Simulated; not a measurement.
# CaHg: which structure is lowest

Which of 2 starting structures gives the lowest energy for CaHg? Each is relaxed alike.

Computed with an electronic-structure code (DFT PBE, scalar-relativistic, plane waves, PAW, unless a step's input says otherwise).

## Step 1: The structure to begin with

The structure is cubic, space group Pm-3m (No. 221). Conventional cell: a = 3.755 Å, b = 3.755 Å, c = 3.755 Å, α = 90.00°, β = 90.00°, γ = 90.00°. Ca (site symmetry m-3m) is surrounded by 8 Hg at 3.25 Å. Around Hg (site symmetry m-3m) lie 8 Ca at 3.25 Å.

Coordinates:

```
CELL_PARAMETERS angstrom
3.75465 0.00000 0.00000
0.00000 3.75465 0.00000
0.00000 0.00000 3.75465
ATOMIC_POSITIONS crystal
Ca 0.00000 0.00000 0.00000
Hg 0.50000 0.50000 0.50000
```

This is candidate A: structure listed in a database for this formula (Pm-3m, No. 221).

## Step 2: A first look at the start (candidate A)

input.yaml

```yaml
crystal:
  lattice:
    - [3.75465468, 0.0, 0.0]
    - [0.0, 3.75465468, 0.0]
    - [0.0, 0.0, 3.75465468]
  atoms:
    - { symbol: Ca, position: [0.0, 0.0, 0.0] }
    - { symbol: Hg, position: [0.5, 0.5, 0.5] }
basis:
  ecutwfc: 420
kpoints:
  mp_grid: { grid: [6, 6, 6] }
hamiltonian:
  xc: pbe
scf:
  occupations: { method: gaussian, width: 0.1 }
  lower_state_search: "off"
output:
  forces: true
  stress: true
  eigenvalues: true
```

Started as:

```bash
dft run input.yaml --threads 1 --pin off --max-ram 2560MiB --backend cpu --events-out ev --progress --plain --runs-dir out
```

The log of the run, shortened:

```text
[...]
SCF converged after 6 iterations
Free energy (F): -15631.406264 eV
[...]
E sigma→0 (E₀):  -15631.398971 eV
Entropy (-TS):   -0.014586 eV (-7.293 meV/atom)
Fermi energy:    11.078110 eV
[...]
--- Forces (eV/Å), atoms counted from 1 ---
  atom   1  Ca    -0.00000000     0.00000000     0.00000000
  atom   2  Hg     0.00000000    -0.00000000     0.00000000
[...]
--- Stress (GPa, compression-positive) ---
        1.804011       0.000000       0.000000
       -0.000000       1.804011       0.000000
        0.000000       0.000000       1.804011
  P = ⅓ Tr σ = 1.8040 GPa (18.040 kbar)
--- Band table (eV; the first three rows and the last of 20) ---
  k-point 0: bands = ["-104.2281", "-52.6426", "-52.6426", "-52.6426", "-30.2875", "-11.2578", "-11.2578", "-11.2578", "3.5726", "3.5726", "3.7416", "4.0641", "4.0641", "4.0641", "12.8340", "12.8340", "15.4811", "15.4811", "15.4811"]
[...]
```

It took 1.6 s on 1 thread of Intel Xeon Platinum 8488C (Sapphire Rapids), shared host; peak memory 0.32 GiB.

From the probe: pressure 1.8 GPa, largest force 0.00 eV/Å, gap on this mesh none (metal). By this gap the next run takes a mesh of 14×14×14.

## Step 3: Full relaxation (candidate A)

input.yaml, as its differences from that of step 2:

```diff
@@ -11,3 +11,3 @@
 kpoints:
-  mp_grid: { grid: [6, 6, 6] }
+  mp_grid: { grid: [14, 14, 14] }
 hamiltonian:
@@ -16,3 +16,2 @@
   occupations: { method: gaussian, width: 0.1 }
-  lower_state_search: "off"
 output:
@@ -21 +20,6 @@
   eigenvalues: true
+relax:
+  adjacent_minimum: "off"
+  f_tol: 0.01
+  max_steps: 80
+  cell: { stress_tol: 0.05 }
```

Started as:

```bash
dft run input.yaml --threads 1 --pin off --max-ram 2560MiB --backend cpu --events-out ev --progress --plain --runs-dir out
```

The log of the run:

```text
Warning: RAYON_NUM_THREADS=1 ignored (pool sized by the plan → 1); use --threads N
Engine: dft, x86_64-unknown-linux-gnu
Pseudopotentials: kind: paw
Pseudopotential: Ca, paw, valence charge 10, recommended cutoff 420 eV (normal), Ca.paw
Pseudopotential: Hg, paw, valence charge 20, recommended cutoff 420 eV (normal), Hg.paw
Functional definition: PBE
  parameter kappa = 0.804
  parameter beta = 0.06672455060314922
  exchange = pbe_x(kappa = kappa, mu = beta*pi^2/3)
  correlation = pbe_c(beta = beta)
Crystal: 2 atoms, lattice volume = 52.931 Å³
Basis set: ecut = 420 eV, 1021 PW (Γ), exchange–correlation on 54×54×54 points (8 copies of the dense FFT grid, shifted against one another)
Bands: 19, of which v1, the nominal top of the filled ones, is band 15 counted from 1 (14 counted from 0)
Symmetry: 48 space group operations
Space group: Pm-3m (ITA 221), of the structure as read, at distance tolerance 3.8e-5 Å
k-points: 120 of 2744
Non-local potential: Ca, projectors of the file, l = 0: 3, l = 1: 2, l = 2: 2
Non-local potential: Hg, projectors of the file, l = 0: 3, l = 1: 2, l = 2: 2, l = 3: 1
PAW form: soft (Blöchl's): semilocal exchange-correlation on the pseudo side does not see the compensation charge
PAW one-centre angular grid: Ca, 110 points (default); XC on 64 Gauss nodes
PAW one-centre angular grid: Hg, 590 points (default); XC on 64 Gauss nodes
Initial density: superposition of atomic densities (neutral atoms: chi_scale 0, normalization atom), corrected by the library's trained network
Initial wavefunctions: pseudopotential atomic-orbital guess
Functional: x = pbe(κ = 0.804, μ = 0.2195149727645171), c = pbe(β = 0.06672455060314922)
SCF iter   1: F=—  HF=-15631.428669 eV  |F-HF|=—  |Δ(HF+E_count)|=         —  Δρ=9.21e-4  dr2=6.01e-4  ethr=1.77e-3  ⟨swp⟩=6.0  Hψ=11349  notcnv=0
preconditioner: auto → Kerker (q_TF=auto, 2.482 Å⁻¹)  [metal: Δε(μ)=0.056 eV  Ē_g=13.363 eV  σ=0.100 eV  W_gap=0.31  n_scr=18 (ndim 8)  ℏωp=22.8 eV  f_vac=0.000  D(μ)=1.36/eV (n_scr^D=6)]
SCF iter   2: F=—  HF=-15631.429466 eV  |F-HF|=—  |Δ(HF+E_count)|=   7.97e-4  Δρ=6.56e-4  dr2=2.83e-4  ethr=2.00e-6  ⟨swp⟩=2.7  Hψ=4927  notcnv=0
SCF iter   3: F=—  HF=-15631.429500 eV  |F-HF|=—  |Δ(HF+E_count)|=   3.47e-5  Δρ=3.34e-4  dr2=6.79e-5  ethr=9.44e-7  ⟨swp⟩=2.1  Hψ=3219  notcnv=0
SCF iter   4: F=—  HF=-15631.429498 eV  |F-HF|=—  |Δ(HF+E_count)|=   2.70e-6  Δρ=1.70e-4  dr2=2.20e-5  ethr=2.26e-7  ⟨swp⟩=1.7  Hψ=2719  notcnv=0
SCF iter   5: F=—  HF=-15631.429495 eV  |F-HF|=—  |Δ(HF+E_count)|=   2.81e-6  Δρ=6.20e-5  dr2=3.49e-6  ethr=7.34e-8  ⟨swp⟩=2.0  Hψ=2566  notcnv=0
SCF iter   6: F=—  HF=-15631.429494 eV  |F-HF|=—  |Δ(HF+E_count)|=   9.14e-7  Δρ=1.32e-5  dr2=2.41e-7  ethr=1.16e-8  ⟨swp⟩=2.0  Hψ=3111  notcnv=0
SCF iter   7: F=-15631.429494 eV  HF=-15631.429494 eV  |F-HF|=1.95e-8  |Δ(HF+E_count)|=   7.38e-8  Δρ=4.74e-6  dr2=2.36e-8  ethr=3.33e-10  ⟨swp⟩=5.1  Hψ=8678  notcnv=0
the search or the solves at the SCF's close seem to have found levels that the self-consistency loop had missed (the run counts 2). By its estimate they hold under 1e-12 electrons; where the run keeps them, the occupations were computed again with them
SCF 1 converged in 7 iterations: F = -15631.429494 eV  dr2 = 2.36e-8
relax step   1: F+E_penalty+E_count = -15631.42949388 eV  Δ(F+E_penalty+E_count) = +0.000e0 eV  max|allowed force component| = 4.980e-30 eV/Å  Δτ_max = 0.0000 Å  P = +1.452 GPa  Ω = 52.931 Å³  (7 SCF iters, dr2 threshold 1.00e-7 eV, accepted)
Crystal: 2 atoms, lattice volume = 54.742 Å³
Basis set: ecut = 420 eV, 1045 PW (Γ), exchange–correlation on 54×54×54 points (8 copies of the dense FFT grid, shifted against one another)
Initial density: handed on by an earlier stage of this run
Initial wavefunctions: those handed on with the density
iter 1 solved again at ethr=3.38e-5 eV; its pass at ethr=3.10e-3 eV (dr2=1.01e-2 eV) is discarded
SCF iter   1: F=—  HF=-15631.441873 eV  |F-HF|=—  |Δ(HF+E_count)|=         —  Δρ=2.94e-3  dr2=1.10e-2  ethr=3.38e-5  ⟨swp⟩=1.1  Hψ=12257  notcnv=0
preconditioner: auto → Kerker (q_TF=auto, 2.468 Å⁻¹)  [metal: Δε(μ)=0.049 eV  Ē_g=13.363 eV  σ=0.100 eV  W_gap=0.26  n_scr=18 (ndim 8)  ℏωp=22.4 eV  f_vac=0.000  D(μ)=1.35/eV (n_scr^D=6)]
SCF iter   2: F=—  HF=-15631.439169 eV  |F-HF|=—  |Δ(HF+E_count)|=   2.70e-3  Δρ=1.48e-3  dr2=3.30e-3  ethr=3.38e-5  ⟨swp⟩=2.3  Hψ=3088  notcnv=0
SCF iter   3: F=—  HF=-15631.438026 eV  |F-HF|=—  |Δ(HF+E_count)|=   1.14e-3  Δρ=5.26e-4  dr2=3.07e-4  ethr=1.10e-5  ⟨swp⟩=2.1  Hψ=3047  notcnv=0
SCF iter   4: F=—  HF=-15631.437917 eV  |F-HF|=—  |Δ(HF+E_count)|=   1.09e-4  Δρ=1.15e-4  dr2=1.02e-5  ethr=1.02e-6  ⟨swp⟩=2.4  Hψ=2950  notcnv=0
SCF iter   5: F=—  HF=-15631.437907 eV  |F-HF|=—  |Δ(HF+E_count)|=   9.93e-6  Δρ=3.53e-5  dr2=6.75e-7  ethr=3.40e-8  ⟨swp⟩=2.5  Hψ=3374  notcnv=0
SCF iter   6: F=-15631.437907 eV  HF=-15631.437907 eV  |F-HF|=1.30e-8  |Δ(HF+E_count)|=   1.08e-7  Δρ=7.06e-6  dr2=2.57e-8  ethr=6.67e-10  ⟨swp⟩=5.2  Hψ=9208  notcnv=0
SCF 2 converged in 6 iterations: F = -15631.437907 eV  dr2 = 2.57e-8
relax step   2: F+E_penalty+E_count = -15631.43790686 eV  Δ(F+E_penalty+E_count) = -8.413e-3 eV  max|allowed force component| = 1.657e-29 eV/Å  Δτ_max = 0.0000 Å  P = +0.134 GPa  Ω = 54.742 Å³  energy of the carried Pulay correction = -3.158e-4 eV  (6 SCF iters, dr2 threshold 2.00e-7 eV, accepted)
Crystal: 2 atoms, lattice volume = 54.934 Å³
iter 1 solved again at ethr=2.70e-7 eV; its pass at ethr=3.10e-3 eV (dr2=8.10e-5 eV) is discarded
SCF iter   1: F=—  HF=-15631.438005 eV  |F-HF|=—  |Δ(HF+E_count)|=         —  Δρ=3.00e-4  dr2=1.16e-4  ethr=2.70e-7  ⟨swp⟩=2.4  Hψ=11888  notcnv=0
preconditioner: auto → Kerker (q_TF=auto, 2.467 Å⁻¹)  [metal: Δε(μ)=0.045 eV  Ē_g=8.314 eV  σ=0.100 eV  W_gap=0.24  n_scr=18 (ndim 8)  ℏωp=18.7 eV  f_vac=0.000  D(μ)=1.35/eV (n_scr^D=6)]
SCF iter   2: F=—  HF=-15631.437978 eV  |F-HF|=—  |Δ(HF+E_count)|=   2.69e-5  Δρ=1.49e-4  dr2=3.38e-5  ethr=2.70e-7  ⟨swp⟩=2.0  Hψ=3048  notcnv=0
SCF iter   3: F=—  HF=-15631.437960 eV  |F-HF|=—  |Δ(HF+E_count)|=   1.73e-5  Δρ=5.34e-5  dr2=3.43e-6  ethr=1.13e-7  ⟨swp⟩=2.1  Hψ=3058  notcnv=0
SCF iter   4: F=—  HF=-15631.437959 eV  |F-HF|=—  |Δ(HF+E_count)|=   1.28e-6  Δρ=1.24e-5  dr2=1.17e-7  ethr=1.14e-8  ⟨swp⟩=2.3  Hψ=2881  notcnv=0
SCF iter   5: F=-15631.437959 eV  HF=-15631.437959 eV  |F-HF|=1.70e-9  |Δ(HF+E_count)|=   1.34e-8  Δρ=4.11e-6  dr2=9.12e-9  ethr=1.50e-10  ⟨swp⟩=4.1  Hψ=7213  notcnv=0
SCF 3 converged in 5 iterations: F = -15631.437959 eV  dr2 = 9.12e-9
relax step   3: F+E_penalty+E_count = -15631.43795914 eV  Δ(F+E_penalty+E_count) = -5.228e-5 eV  max|allowed force component| = 4.312e-29 eV/Å  Δτ_max = 0.0000 Å  P = +0.009 GPa  Ω = 54.934 Å³  energy of the carried Pulay correction = -3.486e-4 eV  (5 SCF iters, dr2 threshold 4.50e-8 eV, accepted)
Initial wavefunctions: pseudopotential atomic-orbital guess (no wavefunctions were taken with the density)
iter 1 solved again at ethr=1.76e-7 eV; its pass at ethr=3.10e-3 eV (dr2=5.27e-5 eV) is discarded
SCF iter   1: F=—  HF=-15631.437920 eV  |F-HF|=—  |Δ(HF+E_count)|=         —  Δρ=2.80e-4  dr2=1.29e-6  ethr=1.76e-7  ⟨swp⟩=3.0  Hψ=17272  notcnv=0
preconditioner: auto → Kerker (q_TF=auto, 2.467 Å⁻¹)  [metal: Δε(μ)=0.044 eV  Ē_g=8.300 eV  σ=0.100 eV  W_gap=0.24  n_scr=18 (ndim 8)  ℏωp=18.7 eV  f_vac=0.000  D(μ)=1.35/eV (n_scr^D=6)]
SCF iter   2: F=—  HF=-15631.438197 eV  |F-HF|=—  |Δ(HF+E_count)|=   2.77e-4  Δρ=1.42e-4  dr2=3.28e-7  ethr=4.29e-9  ⟨swp⟩=1.9  Hψ=2580  notcnv=0
SCF iter   3: F=—  HF=-15631.438290 eV  |F-HF|=—  |Δ(HF+E_count)|=   9.30e-5  Δρ=5.51e-6  dr2=2.14e-9  ethr=1.09e-9  ⟨swp⟩=2.1  Hψ=2672  notcnv=0
SCF iter   4: F=—  HF=-15631.438290 eV  |F-HF|=—  |Δ(HF+E_count)|=   9.24e-8  Δρ=1.10e-6  dr2=3.17e-10  ethr=7.14e-12  ⟨swp⟩=2.1  Hψ=3735  notcnv=0
SCF iter   5: F=—  HF=-15631.438290 eV  |F-HF|=—  |Δ(HF+E_count)|=   2.68e-9  Δρ=2.37e-7  dr2=4.02e-11  ethr=1.06e-12  ⟨swp⟩=3.0  Hψ=4126  notcnv=0
SCF iter   6: F=-15631.438290 eV  HF=-15631.438290 eV  |F-HF|=3.64e-12  |Δ(HF+E_count)|=  1.46e-11  Δρ=6.79e-8  dr2=2.33e-12  ethr=1.00e-12  ⟨swp⟩=5.4  Hψ=9363  notcnv=0
SCF 4 converged in 6 iterations: F = -15631.438290 eV  dr2 = 2.33e-12
relax step   4: F+E_penalty+E_count = -15631.43829008 eV  Δ(F+E_penalty+E_count) = -3.309e-4 eV  max|allowed force component| = 4.049e-29 eV/Å  Δτ_max = 0.0000 Å  P = +0.006 GPa  Ω = 54.934 Å³  stress off target by 5.86e-3 GPa  SCF on the basis re-selected at this cell (its energy is not comparable with the rows above)  (6 SCF iters)
basis re-selected at this cell: Δ(F+E_penalty+E_count) = -3.309e-4 eV, ΔP = -0.003 GPa vs the last step (what re-selecting the basis moved, of the pressure what is left beyond the Pulay correction that the steps carried, after the strain that the cell walked since its last selection, with what the two solves' SCF thresholds leave and, on support functions, any second-order correction that the steps lacked; it is no measure of the basis error at this ecutwfc). This SCF's stress stands 5.86e-3 GPa from its target on what of the cell is left free (relax.cell.stress_tol is 5.00e-2 GPa) and its largest allowed force component is 4.05e-29 eV/Å (relax.f_tol is 1.00e-2 eV/Å): within both
SCF converged after 6 iterations
Free energy (F): -15631.438290 eV
Harris-Foulkes:  -15631.438290 eV  (|F-HF|=3.64e-12)
Internal energy: -15631.431536 eV  (E = F + TS)
E sigma→0 (E₀):  -15631.434913 eV
Entropy (-TS):   -0.006754 eV (-3.377 meV/atom)
Fermi energy:    10.542417 eV
--- Per-component energies (eV) ---
  E_band       = -595.743285
  E_kinetic    = 881.643017
  E_local      = -3712.754930  (includes V_loc(G=0)·N_el)
  E_nonlocal   = 133.817394
  E_hartree    = 1520.605406
  E_xc         = -358.510968
  E_vxc        = -434.599417  (∫ρ·V_xc dr)
  E_paw        = -10801.801793  (= ΣΔE_a)
  E_vpaw       = -505.061094  (= ΣTr[D̂ρ^β])
  E_aug_tail   = 0.000907  (compensation charges beyond the density's cutoff)
  E_ewald      = -3294.430569
  E_smearing   = -0.006754  (= −TS)
  E_closure    = -0.000000  (closes the sum)
  Σ components = -15631.438290   (vs F -15631.438290, Δ=0.00e0)
--- Forces (eV/Å), atoms counted from 1 ---
  atom   1  Ca     0.00000000    -0.00000000     0.00000000
  atom   2  Hg    -0.00000000     0.00000000     0.00000000
  max |Σ_I F_I| component: 7.05e-29 eV/Å
--- Stress (GPa, compression-positive) ---
        0.005860      -0.000000       0.000000
       -0.000000       0.005860      -0.000000
        0.000000      -0.000000       0.005860
  P = ⅓ Tr σ = 0.0059 GPa (0.059 kbar)
--- Band table (eV; the first three rows and the last of 120) ---
  k-point 0: bands = ["-104.6763", "-53.0906", "-53.0906", "-53.0906", "-30.9152", "-11.8821", "-11.8821", "-11.8821", "3.1710", "3.1710", "3.4025", "3.6160", "3.6160", "3.6160", "12.2956", "12.2956", "14.8354", "14.8354", "14.8354"]
  k-point 1: bands = ["-104.6763", "-53.0907", "-53.0906", "-53.0906", "-30.9149", "-11.8878", "-11.8817", "-11.8817", "3.1750", "3.1886", "3.4634", "3.6098", "3.6098", "3.6177", "12.1899", "12.2938", "14.3447", "14.3447", "14.5809"]
  k-point 2: bands = ["-104.6763", "-53.0909", "-53.0906", "-53.0906", "-30.9138", "-11.9036", "-11.8806", "-11.8806", "3.1862", "3.2301", "3.5923", "3.5923", "3.6223", "3.6527", "11.7594", "12.2886", "13.8951", "13.8951", "14.2073"]
  k-point 119: bands = ["-104.6763", "-53.0919", "-53.0919", "-53.0919", "-30.8944", "-11.9659", "-11.9659", "-11.9659", "3.2945", "3.2945", "3.2945", "3.9028", "3.9028", "8.7120", "9.9367", "9.9367", "9.9367", "15.4410", "15.4410"]
--- Relaxed structure (3 steps of the walk, 3 accepted, 1 SCFs on fresh bases) ---
  F+E_penalty+E_count = -15631.43829008 eV   max|allowed force component| = 4.049e-29 eV/Å   (the final SCF, on the basis selected at the relaxed cell)
  cell:  # Å, volume = 54.9339 Å³
    - [3.8014272652657684, 1.2889687388216657e-34, 0.0]
    - [1.2889687388216657e-34, 3.8014272652657684, -1.2839532962581572e-34]
    - [0.0, -1.2839532962581572e-34, 3.8014272652657684]
  atoms:
    - { symbol: Ca, position: [-2.5647231350543997e-35, 2.671586599046075e-36, 3.205903918817969e-36] }
    - { symbol: Hg, position: [0.5000000000000001, 0.5000000000000001, 0.5000000000000001] }
```

It took 21 s on 1 thread of Intel Xeon Platinum 8488C (Sapphire Rapids), shared host; peak memory 0.44 GiB.

Relaxation path:

| step | energy from step 1 (eV/cell) | largest force component (eV/Å) | pressure (GPa) | volume (Å³) |
| --- | --- | --- | --- | --- |
| 1 | 0.0000 | 0.0000 | 1.45 | 52.93 |
| 2 | -0.0084 | 0.0000 | 0.13 | 54.74 |
| 3 | -0.0085 | 0.0000 | 0.01 | 54.93 |
| 4 | -0.0088 | 0.0000 | 0.01 | 54.93 |

Step 1 is the start. Step 4 repeats the geometry before it on a plane-wave basis chosen anew for that cell, so its energy need not be comparable with the rows above.

|  | before | after | change |
| --- | --- | --- | --- |
| a (Å) | 3.755 | 3.801 | +1.2 % |
| b (Å) | 3.755 | 3.801 | +1.2 % |
| c (Å) | 3.755 | 3.801 | +1.2 % |
| volume (Å³/atom) | 26.47 | 27.47 | +3.8 % |
| shortest distance (Å) | 3.252 | 3.292 | +1.2 % |
| space group (0.01 Å) | Pm-3m | Pm-3m | same |

Forces and stress were held to the start's 48 operations: a distortion of lower symmetry was not tested.

## Step 4: Candidate B: tungsten carbide type (P-6m2, No. 187)

The structure is hexagonal, space group P-6m2 (No. 187). Conventional cell: a = 3.906 Å, b = 3.906 Å, c = 3.810 Å, α = 90.00°, β = 90.00°, γ = 120.00°. Ca (site symmetry -6m2) has 6 Hg at 2.95 Å as nearest neighbours. Around Hg (site symmetry -6m2) lie 6 Ca at 2.95 Å.

```cif
data_structure
_symmetry_space_group_name_H-M 'P 1'
_symmetry_Int_Tables_number 1
_cell_length_a 3.9065
_cell_length_b 3.9065
_cell_length_c 3.8102
_cell_angle_alpha 90.000
_cell_angle_beta 90.000
_cell_angle_gamma 120.000
_cell_volume 50.36
loop_
_atom_site_label
_atom_site_type_symbol
_atom_site_fract_x
_atom_site_fract_y
_atom_site_fract_z
_atom_site_occupancy
Ca1 Ca 0.00000 0.00000 0.00000 1
Hg1 Hg 0.66667 0.33333 0.50000 1
```

## Step 5: Quick check of gap, pressure and forces (candidate B)

input.yaml

```yaml
crystal:
  lattice:
    - [3.9064843177, 0.0, 0.0]
    - [-1.9532421589, 3.3831146587, 0.0]
    - [0.0, 0.0, 3.8101839902]
  atoms:
    - { symbol: Ca, position: [0.0, 0.0, 0.0] }
    - { symbol: Hg, position: [0.6666666667, 0.3333333333, 0.5] }
basis:
  ecutwfc: 420
kpoints:
  mp_grid: { grid: [6, 6, 6] }
hamiltonian:
  xc: pbe
scf:
  occupations: { method: gaussian, width: 0.1 }
  lower_state_search: "off"
output:
  forces: true
  stress: true
  eigenvalues: true
```

Started as:

```bash
dft run input.yaml --threads 1 --pin off --max-ram 2560MiB --backend cpu --events-out ev --progress --plain --runs-dir out
```

The log of the run, shortened:

```text
Warning: RAYON_NUM_THREADS=1 ignored (pool sized by the plan → 1); use --threads N
[...]
Pseudopotentials: kind: paw
Pseudopotential: Ca, paw, valence charge 10, recommended cutoff 420 eV (normal), Ca.paw
Pseudopotential: Hg, paw, valence charge 20, recommended cutoff 420 eV (normal), Hg.paw
Functional definition: PBE
[...]
Crystal: 2 atoms, lattice volume = 50.356 Å³
[...]
--- Stress (GPa, compression-positive) ---
        9.459610      -0.000000      -0.000000
        0.000000       9.459610       0.000000
       -0.000000       0.000000      12.234317
  P = ⅓ Tr σ = 10.3845 GPa (103.845 kbar)
--- Band table (eV; the first three rows and the last of 28) ---
  k-point 0: bands = ["-103.9776", "-52.4189", "-52.3844", "-52.3844", "-29.3012", "-10.3497", "-10.3092", "-10.3092", "3.6959", "4.1295", "4.1295", "4.1895", "4.1895", "4.1909", "13.4474", "13.7124", "13.7124", "15.8631", "16.1217"]
[...]
```

Run time: 2.1 s. Hardware: 1 thread of Intel Xeon Platinum 8488C (Sapphire Rapids), shared host; peak memory 0.34 GiB.

The probe gives pressure 10.4 GPa, largest force 0.00 eV/Å, gap on this mesh none (metal). With stress or forces this large, a rough relaxation on a coarse mesh goes ahead of the careful one.

[end of part 1 of 3]
